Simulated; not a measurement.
# Sr: element swaps in one structure

Aim: put other elements on the sites of Sr (Sr → Be; Sr → Cd), relax each crystal within the symmetry of the start, and see how size, gap and stability follow.

The COD cell was measured well above room temperature, so it is larger than a cold one.

Computed with an electronic-structure code (DFT r2SCAN, scalar-relativistic, plane waves, PAW, unless a step's input says otherwise).

1 further run of the same task is left out (set aside as unsound or not needed).

## Step 1: The starting structure

The structure is cubic, space group Im-3m (No. 229). Conventional cell: a = 4.810 Å, b = 4.810 Å, c = 4.810 Å, α = 90.00°, β = 90.00°, γ = 90.00°. Around Sr (site symmetry m-3m) lie 8 Sr at 4.17 Å.

Structure file:

```cif
data_structure
_symmetry_space_group_name_H-M 'P 1'
_symmetry_Int_Tables_number 1
_cell_length_a 4.1652
_cell_length_b 4.1652
_cell_length_c 4.1652
_cell_angle_alpha 109.471
_cell_angle_beta 109.471
_cell_angle_gamma 109.471
_cell_volume 55.63
loop_
_atom_site_label
_atom_site_type_symbol
_atom_site_fract_x
_atom_site_fract_y
_atom_site_fract_z
_atom_site_occupancy
Sr1 Sr 0.00000 0.00000 0.00000 1
```

It is the result of an earlier relaxation at this level (volume 55.63 Å³/atom; gap on the mesh: none (metal)).

## Step 2: The substitution Sr → Be

Be starts from the relaxed positions of Sr, with all lengths scaled by 0.620, a guess from tabulated radii.

## Step 3: A first look at the start (Be)

Contents of input.yaml:

```yaml
crystal:
  lattice:
    - [-1.4906274958, 1.4906274958, 1.4906274958]
    - [1.4906274958, -1.4906274958, 1.4906274958]
    - [1.4906274958, 1.4906274958, -1.4906274958]
  atoms:
    - { symbol: Be, position: [0.0, 0.0, 0.0] }
basis:
  ecutwfc: 500
kpoints:
  mp_grid: { grid: [8, 8, 8] }
hamiltonian:
  xc: r2scan
scf:
  occupations: { method: gaussian, width: 0.1 }
output:
  forces: true
  stress: true
  eigenvalues: true
```

Launch:

```console
> dft run input.yaml --threads 1 --pin off --max-ram 1331MiB --backend cpu --events-out ev --progress --plain --runs-dir out
```

Output, cut to the lines that bear on the results:

```text
Warning: RAYON_NUM_THREADS=1 ignored (pool sized by the plan → 1); use --threads N
[...]
Pseudopotentials: kind: paw
Pseudopotential: Be, paw, valence charge 2, recommended cutoff 500 eV (meta_gga), Be.paw
Functional definition: r2SCAN
[...]
Crystal: 1 atoms, lattice volume = 13.249 Å³
Basis set: ecut = 500 eV, 321 PW (Γ), exchange–correlation on 80×80×80 points (64 copies of the dense FFT grid, shifted against one another)
Bands: 5, of which v1, the nominal top of the filled ones, is band 1 counted from 1 (0 counted from 0)
Symmetry: 48 space group operations
Space group: Im-3m (ITA 229), of the structure as read, at distance tolerance 2.4e-5 Å
k-points: 29 of 512
[...]
SCF iter   6: F=-92.594007 eV  HF=-92.594007 eV  |F-HF|=1.23e-9  |Δ(HF+E_count)|=   9.58e-8  Δρ=6.18e-6  dr2=4.42e-9  dr2_τ=2.50e-11  ethr=5.00e-9  ⟨swp⟩=4.6  Hψ=792  notcnv=0
[...]
SCF converged after 6 iterations
Free energy (F): -92.594007 eV
[...]
E sigma→0 (E₀):  -92.592584 eV
Entropy (-TS):   -0.002846 eV (-2.846 meV/atom)
Fermi energy:    4.405794 eV
[...]
--- Forces (eV/Å), atoms counted from 1 ---
  atom   1  Be    -0.00000000     0.00000000    -0.00000000
[...]
--- Stress (GPa, compression-positive) ---
      -26.196511       0.000000      -0.000000
       -0.000000     -26.196511      -0.000000
       -0.000000       0.000000     -26.196511
  P = ⅓ Tr σ = -26.1965 GPa (-261.965 kbar)
--- Band table (eV; the first three rows and the last of 29) ---
  k-point 0: bands = ["-5.2091", "18.7691", "18.7691", "18.7691", "28.2488"]
[...]
```

Wall time 1.3 s (1 thread of Arm Neoverse N1, shared host); peak memory 0.27 GiB.

The probe gives pressure -26.2 GPa, largest force 0.00 eV/Å, gap on this mesh none (metal). Stress or forces are large, so a loose relaxation on a coarse mesh comes first.

## Step 4: Coarse relaxation (Be)

input.yaml: that of step 3 with these lines changed.

```diff
@@ -10,3 +10,3 @@
 kpoints:
-  mp_grid: { grid: [8, 8, 8] }
+  mp_grid: { grid: [10, 10, 10] }
 hamiltonian:
@@ -19 +19,6 @@
   eigenvalues: true
+relax:
+  adjacent_minimum: "off"
+  f_tol: 0.05
+  max_steps: 60
+  cell: { stress_tol: 0.5 }
```

Launch:

```console
> dft run input.yaml --threads 1 --pin off --max-ram 1331MiB --backend cpu --events-out ev --progress --plain --runs-dir out
```

Output:

```text
Warning: RAYON_NUM_THREADS=1 ignored (pool sized by the plan → 1); use --threads N
Engine: dft, aarch64-unknown-linux-gnu
[... 3 set-up lines as earlier in the session ...]
  parameter k0 = 0.174
  parameter k1 = 0.065
  parameter a1 = 4.9479
  exchange = r2scan_x(k0 = k0, k1 = k1, a1 = a1)
  correlation = r2scan_c
Crystal: 1 atoms, lattice volume = 13.249 Å³
Basis set: ecut = 500 eV, 321 PW (Γ), exchange–correlation on 80×80×80 points (64 copies of the dense FFT grid, shifted against one another)
Bands: 5, of which v1, the nominal top of the filled ones, is band 1 counted from 1 (0 counted from 0)
[... 2 set-up lines as earlier in the session ...]
k-points: 47 of 1000
Non-local potential: Be, projectors of the file, l = 0: 2, l = 1: 2, l = 2: 1
PAW form: soft (Blöchl's): semilocal exchange-correlation on the pseudo side does not see the compensation charge
PAW frozen core: Be, regenerated for the run's functional (the file was generated under x = pbe(κ = 0.804, μ = 0.2195149727645171), c = pbe(β = 0.06672455060314922))
PAW one-centre angular grid: Be, 302 points (default); XC on 255 of its mesh's 2635 points in the sphere
Initial density: superposition of atomic densities (neutral atoms: chi_scale 0, normalization atom), corrected by the library's trained network
Initial wavefunctions: pseudopotential atomic-orbital guess
Functional: x = r2scan, c = r2scan; τ floored in thin density (d = 2e-4 eV/Å³)
SCF iter   1: F=—  HF=-92.565493 eV  |F-HF|=—  |Δ(HF+E_count)|=         —  Δρ=2.86e-3  dr2=1.03e-3  dr2_τ=9.07e-3  ethr=1.77e-3  ⟨swp⟩=4.9  Hψ=2358  notcnv=0
preconditioner: auto → none  [insulator: Δε(μ)=0.131 eV  Ē_g=14.104 eV  σ=0.100 eV  W_gap=0.64  n_scr=0 (ndim 8)  ℏωp=14.4 eV  f_vac=0.000  D(μ)=0.49/eV (n_scr^D=0)  ε∞_Penn≈2.0]
SCF iter   2: F=—  HF=-92.576486 eV  |F-HF|=—  |Δ(HF+E_count)|=   1.10e-2  Δρ=2.01e-3  dr2=5.10e-4  dr2_τ=1.69e-6  ethr=5.13e-5  ⟨swp⟩=2.0  Hψ=846  notcnv=0
SCF iter   3: F=—  HF=-92.576574 eV  |F-HF|=—  |Δ(HF+E_count)|=   8.88e-5  Δρ=8.71e-4  dr2=9.28e-5  dr2_τ=5.57e-7  ethr=2.55e-5  ⟨swp⟩=1.0  Hψ=267  notcnv=0
SCF iter   4: F=—  HF=-92.576587 eV  |F-HF|=—  |Δ(HF+E_count)|=   1.29e-5  Δρ=3.32e-4  dr2=1.34e-5  dr2_τ=2.56e-8  ethr=4.64e-6  ⟨swp⟩=1.0  Hψ=267  notcnv=0
SCF iter   5: F=—  HF=-92.576590 eV  |F-HF|=—  |Δ(HF+E_count)|=   2.26e-6  Δρ=6.29e-5  dr2=4.71e-7  dr2_τ=1.19e-9  ethr=6.68e-7  ⟨swp⟩=1.0  Hψ=267  notcnv=0
SCF iter   6: F=-92.576590 eV  HF=-92.576590 eV  |F-HF|=1.52e-9  |Δ(HF+E_count)|=   1.05e-7  Δρ=6.92e-6  dr2=5.53e-9  dr2_τ=2.99e-11  ethr=5.00e-9  ⟨swp⟩=4.7  Hψ=1263  notcnv=0
SCF 1 converged in 6 iterations: F = -92.576590 eV  dr2 = 5.53e-9
relax step   1: F+E_penalty+E_count = -92.57658969 eV  Δ(F+E_penalty+E_count) = +0.000e0 eV  max|allowed force component| = 0.000e0 eV/Å  Δτ_max = 0.0000 Å  P = -26.111 GPa  Ω = 13.249 Å³  (6 SCF iters, dr2 threshold 1.00e-7 eV, accepted)
Crystal: 1 atoms, lattice volume = 11.414 Å³
Initial density: handed on by an earlier stage of this run
Initial wavefunctions: those handed on with the density
iter 1 solved again at ethr=2.97e-5 eV; its pass at ethr=3.10e-3 eV (dr2=5.95e-4 eV) is discarded
SCF iter   1: F=—  HF=-92.874029 eV  |F-HF|=—  |Δ(HF+E_count)|=         —  Δρ=2.77e-3  dr2=5.96e-4  dr2_τ=1.19e-3  ethr=2.97e-5  ⟨swp⟩=1.0  Hψ=2746  notcnv=0
preconditioner: auto → none  [insulator: Δε(μ)=0.137 eV  Ē_g=15.563 eV  σ=0.100 eV  W_gap=0.66  n_scr=0 (ndim 8)  ℏωp=15.5 eV  f_vac=0.000  D(μ)=0.36/eV (n_scr^D=0)  ε∞_Penn≈2.0]
SCF iter   2: F=—  HF=-92.867867 eV  |F-HF|=—  |Δ(HF+E_count)|=   6.16e-3  Δρ=1.05e-3  dr2=7.54e-5  dr2_τ=7.73e-6  ethr=2.97e-5  ⟨swp⟩=2.0  Hψ=461  notcnv=0
SCF iter   3: F=—  HF=-92.868034 eV  |F-HF|=—  |Δ(HF+E_count)|=   1.67e-4  Δρ=2.37e-4  dr2=4.60e-6  dr2_τ=2.89e-7  ethr=3.77e-6  ⟨swp⟩=1.0  Hψ=235  notcnv=0
SCF iter   4: F=—  HF=-92.868038 eV  |F-HF|=—  |Δ(HF+E_count)|=   4.34e-6  Δρ=5.08e-5  dr2=2.52e-7  dr2_τ=5.22e-10  ethr=2.30e-7  ⟨swp⟩=1.0  Hψ=235  notcnv=0
SCF iter   5: F=-92.868039 eV  HF=-92.868039 eV  |F-HF|=6.49e-10  |Δ(HF+E_count)|=   1.39e-8  Δρ=7.61e-6  dr2=5.43e-9  dr2_τ=1.83e-11  ethr=5.00e-9  ⟨swp⟩=4.2  Hψ=1115  notcnv=0
SCF 2 converged in 5 iterations: F = -92.868039 eV  dr2 = 5.43e-9
relax step   2: F+E_penalty+E_count = -92.86803851 eV  Δ(F+E_penalty+E_count) = -2.914e-1 eV  max|allowed force component| = 0.000e0 eV/Å  Δτ_max = 0.0000 Å  P = -24.322 GPa  Ω = 11.414 Å³  energy of the carried Pulay correction = +3.620e-6 eV  (5 SCF iters, dr2 threshold 1.00e-7 eV, accepted)
Crystal: 1 atoms, lattice volume = 9.748 Å³
Basis set: ecut = 500 eV, 249 PW (Γ), exchange–correlation on 80×80×80 points (64 copies of the dense FFT grid, shifted against one another)
iter 1 solved again at ethr=2.36e-5 eV; its pass at ethr=3.10e-3 eV (dr2=4.71e-4 eV) is discarded
SCF iter   1: F=—  HF=-93.100734 eV  |F-HF|=—  |Δ(HF+E_count)|=         —  Δρ=3.04e-3  dr2=4.73e-4  dr2_τ=1.81e-3  ethr=2.36e-5  ⟨swp⟩=1.0  Hψ=2774  notcnv=0
preconditioner: auto → none  [insulator: Δε(μ)=0.175 eV  Ē_g=17.399 eV  σ=0.100 eV  W_gap=0.70  n_scr=0 (ndim 8)  ℏωp=16.8 eV  f_vac=0.000  D(μ)=0.29/eV (n_scr^D=0)  ε∞_Penn≈1.9]
SCF iter   2: F=—  HF=-93.095081 eV  |F-HF|=—  |Δ(HF+E_count)|=   5.65e-3  Δρ=1.20e-3  dr2=6.26e-5  dr2_τ=1.58e-5  ethr=2.36e-5  ⟨swp⟩=2.0  Hψ=465  notcnv=0
SCF iter   3: F=—  HF=-93.095321 eV  |F-HF|=—  |Δ(HF+E_count)|=   2.40e-4  Δρ=2.49e-4  dr2=3.82e-6  dr2_τ=3.82e-7  ethr=3.13e-6  ⟨swp⟩=1.7  Hψ=267  notcnv=0
SCF iter   4: F=—  HF=-93.095325 eV  |F-HF|=—  |Δ(HF+E_count)|=   3.91e-6  Δρ=6.85e-5  dr2=3.50e-7  dr2_τ=1.36e-9  ethr=1.91e-7  ⟨swp⟩=1.0  Hψ=235  notcnv=0
SCF iter   5: F=-93.095325 eV  HF=-93.095325 eV  |F-HF|=2.18e-10  |Δ(HF+E_count)|=   1.22e-8  Δρ=4.81e-6  dr2=1.64e-9  dr2_τ=9.94e-12  ethr=5.00e-9  ⟨swp⟩=4.6  Hψ=1210  notcnv=0
SCF 3 converged in 5 iterations: F = -93.095325 eV  dr2 = 1.64e-9
relax step   3: F+E_penalty+E_count = -93.09532482 eV  Δ(F+E_penalty+E_count) = -2.273e-1 eV  max|allowed force component| = 0.000e0 eV/Å  Δτ_max = 0.0000 Å  P = -18.528 GPa  Ω = 9.748 Å³  energy of the carried Pulay correction = +7.411e-6 eV  (5 SCF iters, dr2 threshold 1.00e-7 eV, accepted)
Crystal: 1 atoms, lattice volume = 8.253 Å³
Basis set: ecut = 500 eV, 201 PW (Γ), exchange–correlation on 80×80×80 points (64 copies of the dense FFT grid, shifted against one another)
iter 1 solved again at ethr=1.43e-5 eV; its pass at ethr=3.10e-3 eV (dr2=2.87e-4 eV) is discarded
SCF iter   1: F=—  HF=-93.223753 eV  |F-HF|=—  |Δ(HF+E_count)|=         —  Δρ=3.19e-3  dr2=2.86e-4  dr2_τ=2.87e-3  ethr=1.43e-5  ⟨swp⟩=1.0  Hψ=2839  notcnv=0
preconditioner: auto → none  [insulator: Δε(μ)=0.293 eV  Ē_g=19.505 eV  σ=0.100 eV  W_gap=0.81  n_scr=0 (ndim 8)  ℏωp=18.3 eV  f_vac=0.000  D(μ)=0.12/eV (n_scr^D=0)  ε∞_Penn≈1.9]
SCF iter   2: F=—  HF=-93.219237 eV  |F-HF|=—  |Δ(HF+E_count)|=   4.52e-3  Δρ=1.31e-3  dr2=3.95e-5  dr2_τ=3.03e-5  ethr=1.43e-5  ⟨swp⟩=2.0  Hψ=464  notcnv=0
SCF iter   3: F=—  HF=-93.219555 eV  |F-HF|=—  |Δ(HF+E_count)|=   3.18e-4  Δρ=2.54e-4  dr2=3.00e-6  dr2_τ=4.59e-7  ethr=1.97e-6  ⟨swp⟩=2.0  Hψ=283  notcnv=0
SCF iter   4: F=—  HF=-93.219557 eV  |F-HF|=—  |Δ(HF+E_count)|=   2.48e-6  Δρ=9.52e-5  dr2=5.11e-7  dr2_τ=6.09e-9  ethr=1.50e-7  ⟨swp⟩=1.0  Hψ=235  notcnv=0
SCF iter   5: F=-93.219557 eV  HF=-93.219557 eV  |F-HF|=1.66e-12  |Δ(HF+E_count)|=   4.13e-9  Δρ=3.53e-7  dr2=5.76e-12  dr2_τ=1.19e-13  ethr=5.00e-9  ⟨swp⟩=4.9  Hψ=1248  notcnv=0
SCF 4 converged in 5 iterations: F = -93.219557 eV  dr2 = 5.76e-12
relax step   4: F+E_penalty+E_count = -93.21955745 eV  Δ(F+E_penalty+E_count) = -1.242e-1 eV  max|allowed force component| = 0.000e0 eV/Å  Δτ_max = 0.0000 Å  P = -6.167 GPa  Ω = 8.253 Å³  energy of the carried Pulay correction = +1.131e-5 eV  (5 SCF iters, dr2 threshold 1.00e-7 eV, accepted)
Crystal: 1 atoms, lattice volume = 7.748 Å³
iter 1 solved again at ethr=1.64e-6 eV; its pass at ethr=3.10e-3 eV (dr2=3.27e-5 eV) is discarded
SCF iter   1: F=—  HF=-93.228374 eV  |F-HF|=—  |Δ(HF+E_count)|=         —  Δρ=1.28e-3  dr2=3.19e-5  dr2_τ=5.32e-4  ethr=1.64e-6  ⟨swp⟩=2.0  Hψ=2694  notcnv=0
preconditioner: auto → none  [insulator: Δε(μ)=0.339 eV  Ē_g=20.420 eV  σ=0.100 eV  W_gap=0.81  n_scr=0 (ndim 8)  ℏωp=18.9 eV  f_vac=0.000  D(μ)=0.12/eV (n_scr^D=0)  ε∞_Penn≈1.9]
SCF iter   2: F=—  HF=-93.227841 eV  |F-HF|=—  |Δ(HF+E_count)|=   5.33e-4  Δρ=5.54e-4  dr2=5.51e-6  dr2_τ=6.27e-6  ethr=1.60e-6  ⟨swp⟩=2.0  Hψ=334  notcnv=0
SCF iter   3: F=—  HF=-93.227889 eV  |F-HF|=—  |Δ(HF+E_count)|=   4.78e-5  Δρ=1.07e-4  dr2=4.82e-7  dr2_τ=8.06e-8  ethr=2.76e-7  ⟨swp⟩=2.0  Hψ=282  notcnv=0
SCF iter   4: F=—  HF=-93.227889 eV  |F-HF|=—  |Δ(HF+E_count)|=   2.98e-7  Δρ=4.67e-5  dr2=1.10e-7  dr2_τ=1.64e-9  ethr=5.00e-9  ⟨swp⟩=3.9  Hψ=1208  notcnv=0
SCF iter   5: F=-93.227889 eV  HF=-93.227889 eV  |F-HF|=6.82e-13  |Δ(HF+E_count)|=  2.34e-10  Δρ=5.47e-7  dr2=1.46e-11  dr2_τ=3.72e-13  ethr=5.00e-9  ⟨swp⟩=3.6  Hψ=865  notcnv=0
SCF 5 converged in 5 iterations: F = -93.227889 eV  dr2 = 1.46e-11
relax step   5: F+E_penalty+E_count = -93.22788893 eV  Δ(F+E_penalty+E_count) = -8.331e-3 eV  max|allowed force component| = 0.000e0 eV/Å  Δτ_max = 0.0000 Å  P = +1.216 GPa  Ω = 7.748 Å³  energy of the carried Pulay correction = +1.275e-5 eV  (5 SCF iters, dr2 threshold 1.00e-7 eV, accepted)
Crystal: 1 atoms, lattice volume = 7.820 Å³
iter 1 solved again at ethr=3.65e-8 eV; its pass at ethr=3.10e-3 eV (dr2=7.30e-7 eV) is discarded
SCF iter   1: F=—  HF=-93.228176 eV  |F-HF|=—  |Δ(HF+E_count)|=         —  Δρ=1.93e-4  dr2=7.12e-7  dr2_τ=1.25e-5  ethr=3.65e-8  ⟨swp⟩=2.1  Hψ=2544  notcnv=0
preconditioner: auto → none  [insulator: Δε(μ)=0.334 eV  Ē_g=20.321 eV  σ=0.100 eV  W_gap=0.81  n_scr=0 (ndim 8)  ℏωp=18.8 eV  f_vac=0.000  D(μ)=0.12/eV (n_scr^D=0)  ε∞_Penn≈1.9]
SCF iter   2: F=—  HF=-93.228167 eV  |F-HF|=—  |Δ(HF+E_count)|=   9.10e-6  Δρ=8.34e-5  dr2=1.34e-7  dr2_τ=1.51e-7  ethr=3.56e-8  ⟨swp⟩=2.0  Hψ=282  notcnv=0
SCF iter   3: F=-93.228168 eV  HF=-93.228168 eV  |F-HF|=7.56e-9  |Δ(HF+E_count)|=   1.05e-6  Δρ=1.68e-5  dr2=1.19e-8  dr2_τ=2.10e-9  ethr=5.00e-9  ⟨swp⟩=4.9  Hψ=1245  notcnv=0
SCF 6 converged in 3 iterations: F = -93.228168 eV  dr2 = 1.19e-8
relax step   6: F+E_penalty+E_count = -93.22816785 eV  Δ(F+E_penalty+E_count) = -2.789e-4 eV  max|allowed force component| = 0.000e0 eV/Å  Δτ_max = 0.0000 Å  P = +0.038 GPa  Ω = 7.820 Å³  energy of the carried Pulay correction = +1.255e-5 eV  (3 SCF iters, dr2 threshold 1.00e-7 eV, accepted)
Basis set: ecut = 500 eV, 201 PW (Γ), exchange–correlation on 64×64×64 points (64 copies of the dense FFT grid, shifted against one another)
Initial wavefunctions: pseudopotential atomic-orbital guess (no wavefunctions were taken with the density)
iter 1 solved again at ethr=2.35e-9 eV; its pass at ethr=3.10e-3 eV (dr2=4.69e-8 eV) is discarded
SCF iter   1: F=—  HF=-93.228084 eV  |F-HF|=—  |Δ(HF+E_count)|=         —  Δρ=6.65e-5  dr2=3.71e-8  dr2_τ=2.38e-7  ethr=2.35e-9  ⟨swp⟩=3.2  Hψ=3065  notcnv=0
preconditioner: auto → none  [insulator: Δε(μ)=0.334 eV  Ē_g=20.317 eV  σ=0.100 eV  W_gap=0.81  n_scr=0 (ndim 8)  ℏωp=18.8 eV  f_vac=0.000  D(μ)=0.12/eV (n_scr^D=0)  ε∞_Penn≈1.9]
SCF iter   2: F=—  HF=-93.228085 eV  |F-HF|=—  |Δ(HF+E_count)|=   2.03e-7  Δρ=3.36e-5  dr2=9.92e-9  dr2_τ=1.35e-8  ethr=1.85e-9  ⟨swp⟩=1.5  Hψ=262  notcnv=0
SCF iter   3: F=-93.228085 eV  HF=-93.228085 eV  |F-HF|=1.08e-11  |Δ(HF+E_count)|=   6.45e-8  Δρ=6.41e-7  dr2=5.13e-12  dr2_τ=6.04e-12  ethr=5.00e-11  ⟨swp⟩=2.0  Hψ=658  notcnv=0
SCF 7 converged in 3 iterations: F = -93.228085 eV  dr2 = 5.13e-12
relax step   7: F+E_penalty+E_count = -93.22808457 eV  Δ(F+E_penalty+E_count) = +8.328e-5 eV  max|allowed force component| = 0.000e0 eV/Å  Δτ_max = 0.0000 Å  P = +0.040 GPa  Ω = 7.820 Å³  stress off target by 4.02e-2 GPa  SCF on the basis re-selected at this cell (its energy is not comparable with the rows above)  (3 SCF iters)
basis re-selected at this cell: Δ(F+E_penalty+E_count) = +8.328e-5 eV, ΔP = +0.002 GPa vs the last step (what re-selecting the basis moved, of the pressure what is left beyond the Pulay correction that the steps carried, after the strain that the cell walked since its last selection, with what the two solves' SCF thresholds leave and, on support functions, any second-order correction that the steps lacked; it is no measure of the basis error at this ecutwfc). The dense FFT grid was sized anew with the basis: this SCF ran on 16×16×16 points, the steps before it on 20×20×20, so part of this shift can come from that change (see relax.cell in the input reference). This SCF's stress stands 4.02e-2 GPa from its target on what of the cell is left free (relax.cell.stress_tol is 5.00e-1 GPa) and its largest allowed force component is 0.00e0 eV/Å (relax.f_tol is 5.00e-2 eV/Å): within both
SCF converged after 3 iterations
Free energy (F): -93.228085 eV
Harris-Foulkes:  -93.228085 eV  (|F-HF|=1.08e-11)
Internal energy: -93.227474 eV  (E = F + TS)
E sigma→0 (E₀):  -93.227780 eV
Entropy (-TS):   -0.000610 eV (-0.610 meV/atom)
Fermi energy:    9.075111 eV
--- Per-component energies (eV) ---
  E_band       = 5.825273
  E_kinetic    = 21.162985
  E_local      = 3.340652  (includes V_loc(G=0)·N_el)
  E_nonlocal   = 4.083814
  E_hartree    = 0.027651
  E_xc         = -19.031401
  E_vxc        = -22.384138  (∫ρ·V_xc dr)
  E_paw        = -60.888908  (= ΣΔE_a)
  E_vpaw       = -1.312780  (= ΣTr[D̂ρ^β])
  E_aug_tail   = -0.000000  (compensation charges beyond the density's cutoff)
  E_vtau       = 0.879440  (kinetic-family band-sum trace: ∫τ·v_τ [+ j·A + Jᵃ·Aᵃ] dr)
  E_ewald      = -41.910239
  E_core_change = -0.012027  (= ΣΔE_core)
  E_smearing   = -0.000610  (= −TS)
  E_closure    = 0.000000  (closes the sum)
  Σ components = -93.228085   (vs F -93.228085, Δ=0.00e0)
--- Forces (eV/Å), atoms counted from 1 ---
  atom   1  Be     0.00000000    -0.00000000    -0.00000000
  max |Σ_I F_I| component: 3.47e-33 eV/Å
--- Stress (GPa, compression-positive) ---
        0.040204      -0.000000      -0.000000
        0.000000       0.040204       0.000000
       -0.000000      -0.000000       0.040204
  P = ⅓ Tr σ = 0.0402 GPa (0.402 kbar)
--- Band table (eV; the first three rows and the last of 47) ---
  k-point 0: bands = ["-3.9641", "30.4220", "30.4220", "30.4220", "41.4769"]
  k-point 1: bands = ["-3.5839", "28.3854", "29.0043", "29.9525", "38.2041"]
  k-point 2: bands = ["-2.4436", "23.0912", "26.5261", "28.7354", "35.0617"]
  k-point 46: bands = ["13.6377", "13.6377", "13.6377", "19.3264", "19.3264"]
--- Relaxed structure (6 steps of the walk, 6 accepted, 1 SCFs on fresh bases) ---
  F+E_penalty+E_count = -93.22808457 eV   max|allowed force component| = 0.000e0 eV/Å   (the final SCF, on the basis selected at the relaxed cell)
  cell:  # Å, volume = 7.8196 Å³
    - [-1.2503787426720983, 1.2503787426720983, 1.2503787426720983]
    - [1.2503787426720983, -1.2503787426720983, 1.2503787426720983]
    - [1.2503787426720983, 1.2503787426720983, -1.2503787426720983]
  atoms:
    - { symbol: Be, position: [0.0, 0.0, 0.0] }
```

Run time: 9.4 s. Hardware: 1 thread of Arm Neoverse N1, shared host; peak memory 0.28 GiB.

The steps of the relaxation:

| step | E - E(step 1) (eV/cell) | largest force component (eV/Å) | pressure (GPa) | volume (Å³) |
| --- | --- | --- | --- | --- |
| 1 | 0.0000 | 0.0000 | -26.11 | 13.25 |
| 2 | -0.2914 | 0.0000 | -24.32 | 11.41 |
| 3 | -0.5187 | 0.0000 | -18.53 | 9.75 |
| 4 | -0.6430 | 0.0000 | -6.17 | 8.25 |
| 5 | -0.6513 | 0.0000 | 1.22 | 7.75 |
| 6 | -0.6516 | 0.0000 | 0.04 | 7.82 |
| 7 | -0.6515 | 0.0000 | 0.04 | 7.82 |

Step 1 is the start. Step 7 repeats the geometry before it on a plane-wave basis chosen anew for that cell, so its energy need not be comparable with the rows above.

Lengths and angles in the start's conventional setting:

|  | before | after | change |
| --- | --- | --- | --- |
| a (Å) | 2.981 | 2.501 | -16.1 % |
| b (Å) | 2.981 | 2.501 | -16.1 % |
| c (Å) | 2.981 | 2.501 | -16.1 % |
| volume (Å³/atom) | 13.25 | 7.82 | -41.0 % |
| shortest distance (Å) | 2.582 | 2.166 | -16.1 % |
| space group (0.01 Å) | Im-3m | Im-3m | same |

The run keeps the 48 symmetry operations of the start, so it could not have lowered the symmetry.

## Step 5: Full relaxation (Be)

Contents of input.yaml:

```yaml
crystal:
  lattice:
    - [-1.2503787427, 1.2503787427, 1.2503787427]
    - [1.2503787427, -1.2503787427, 1.2503787427]
    - [1.2503787427, 1.2503787427, -1.2503787427]
  atoms:
    - { symbol: Be, position: [0.0, 0.0, 0.0] }
basis:
  ecutwfc: 500
kpoints:
  mp_grid: { grid: [24, 24, 24] }
hamiltonian:
  xc: r2scan
scf:
  occupations: { method: gaussian, width: 0.1 }
output:
  forces: true
  stress: true
  eigenvalues: true
relax:
  adjacent_minimum: "off"
  f_tol: 0.01
  max_steps: 60
  cell: { stress_tol: 0.1 }
```

Launch:

```console
> dft run input.yaml --threads 1 --pin off --max-ram 1331MiB --backend cpu --events-out ev --progress --plain --runs-dir out
```

Output, cut to the lines that bear on the results:

```text
Warning: RAYON_NUM_THREADS=1 ignored (pool sized by the plan → 1); use --threads N
[...]
[... 3 set-up lines as earlier in the session ...]
[...]
Crystal: 1 atoms, lattice volume = 7.820 Å³
Basis set: ecut = 500 eV, 201 PW (Γ), exchange–correlation on 64×64×64 points (64 copies of the dense FFT grid, shifted against one another)
[...]
  k-point 0: bands = ["-3.9638", "30.4209", "30.4209", "30.4209", "41.4762"]
[...]
--- Relaxed structure (1 steps of the walk, 1 accepted, 1 SCFs on fresh bases) ---
  F+E_penalty+E_count = -93.23754693 eV   max|allowed force component| = 0.000e0 eV/Å   (the final SCF, on the basis selected at the relaxed cell)
  cell:  # Å, volume = 7.8196 Å³
    - [-1.2503787427, 1.2503787427, 1.2503787427]
    - [1.2503787427, -1.2503787427, 1.2503787427]
    - [1.2503787427, 1.2503787427, -1.2503787427]
  atoms:
    - { symbol: Be, position: [0.0, 0.0, 0.0] }
```

Run time: 12 s. Hardware: 1 thread of Arm Neoverse N1, shared host; peak memory 0.31 GiB.

Step by step:

| step | E - E(step 1) (eV/cell) | largest force component (eV/Å) | pressure (GPa) | volume (Å³) |
| --- | --- | --- | --- | --- |
| 1 | 0.0000 | 0.0000 | -0.04 | 7.82 |
| 2 | 0.0000 | 0.0000 | -0.04 | 7.82 |

Step 1 is the start. Step 2 repeats the geometry before it on a plane-wave basis chosen anew for that cell, so its energy need not be comparable with the rows above.

Lengths and angles in the start's conventional setting:

|  | before | after | change |
| --- | --- | --- | --- |
| a (Å) | 2.501 | 2.501 | 0.0 % |
| b (Å) | 2.501 | 2.501 | 0.0 % |
| c (Å) | 2.501 | 2.501 | 0.0 % |
| volume (Å³/atom) | 7.82 | 7.82 | 0.0 % |
| shortest distance (Å) | 2.166 | 2.166 | 0.0 % |
| space group (0.01 Å) | Im-3m | Im-3m | same |

Forces and stress were held to the start's 48 operations: a distortion of lower symmetry was not tested.

## Step 6: Swap Sr → Cd

Cd starts from the relaxed positions of Sr, with all lengths scaled by 0.810, a guess from tabulated radii.

(Continued in part 2 of 3.)
